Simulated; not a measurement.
Relaxation of a periodic cell of 17 atoms, Si8GeC8 (host SiC, host structure P6_3mc, interstitial Ge), to a largest force component of 0.03 eV/Å in at most 60 steps.

These are results of DFT PBE, scalar-relativistic, plane waves, PAW, not measurements. Settings: PAW set soft_1, cutoff 420 eV, k mesh 2x3x3, gaussian smearing 0.02 eV, no spin polarisation.

```xyz
17
Lattice="-3.0760 -5.3278 0.0000 4.6140 -2.6639 0.0000 0.0000 0.0000 5.0480" Properties=species:S:1:pos:R:3:forces:R:3
Si 0.000 -3.552 0.000 0.08 2.86 2.93
Si 1.538 -4.440 2.524 4.91 3.26 -2.59
C 0.000 -3.552 1.943 -0.02 1.01 -1.86
C 1.538 -4.440 4.467 1.01 0.78 -0.16
Si 3.076 -3.552 0.000 0.73 -0.27 1.60
Si 0.000 -1.776 2.524 -0.19 0.09 0.58
C 3.076 -3.552 1.943 0.00 0.10 -0.80
C 0.000 -1.776 4.467 0.20 -0.09 -1.24
Si 1.538 -0.888 0.000 -3.04 -1.60 3.35
Si 3.076 -1.776 2.524 -0.09 -8.20 -4.35
C 1.538 -0.888 1.943 -1.08 -0.55 -2.13
C 3.076 -1.776 4.467 0.04 -1.53 0.23
Si 1.538 -6.216 0.000 1.51 -0.84 3.46
Si -1.538 -4.440 2.524 -4.73 2.93 -2.88
C 1.538 -6.216 1.943 0.77 -0.42 -1.86
C -1.538 -4.440 4.467 -0.58 0.44 -0.32
Ge -0.006 -5.390 3.487 0.48 2.04 6.03
```

Where does it end, and by what steps?

It converged. Limits of this set-up: coarse k mesh. After 21 steps the energy has fallen by 5.289 eV; Ge17 moved furthest, 1.15 Å. The start is strongly strained (largest force component 8 eV/Å), so its close contacts needn't be bonds. Parted: C4–Si13 (1.87 → 3.34 Å), C12–Si13 (1.87 → 2.75 Å), Si14–Ge17 (2.04 → 3.05 Å). Joined: Si5–Si13 (3.08 → 2.64 Å), Si9–Si13 (3.08 → 2.30 Å), Si13–Si14 (3.09 → 2.42 Å).

```csv
step,energy less start (eV),largest force component (eV/Å),accepted
0,0.0000,8.196,yes
1,-2.8274,2.146,yes
2,-3.5037,1.278,yes
3,-3.7461,0.368,yes
4,-3.7990,0.278,yes
5,-3.8467,0.391,yes
6,-4.0569,0.926,yes
7,-4.3877,1.404,yes
8,-4.6473,1.131,yes
9,-4.7791,1.315,yes
10,-5.0393,0.853,yes
11,-5.1782,0.667,yes
12,-5.2464,0.606,yes
13,-5.1958,0.774,no
14,-5.2840,0.205,yes
15,-5.2822,0.150,no
16,-5.2865,0.089,yes
17,-5.2881,0.076,yes
18,-5.2889,0.047,yes
19,-5.2892,0.039,yes
20,-5.2891,0.051,no
21,-5.2893,0.010,yes
```

```xyz
17
Lattice="-3.0760 -5.3278 0.0000 4.6140 -2.6639 0.0000 0.0000 0.0000 5.0480" Properties=species:S:1:pos:R:3
Si -0.048 -3.355 -0.046
Si 1.519 -4.263 2.415
C -0.037 -3.459 1.800
C 1.483 -3.980 4.236
Si 3.058 -3.418 -0.076
Si -0.062 -1.713 2.443
C 3.045 -3.521 1.752
C -0.213 -1.706 4.276
Si 1.305 -0.949 -0.086
Si 2.932 -1.797 2.390
C 1.464 -0.813 1.786
C 2.612 -1.885 4.150
Si 1.830 -6.988 0.596
Si -1.438 -4.404 2.606
C 1.546 -6.158 2.251
C -1.278 -4.562 4.420
Ge 0.732 -5.697 4.312
```

Run time: 3 min on 1 thread of Arm Neoverse V1, with other jobs on the host, peak memory 0.38 GiB.
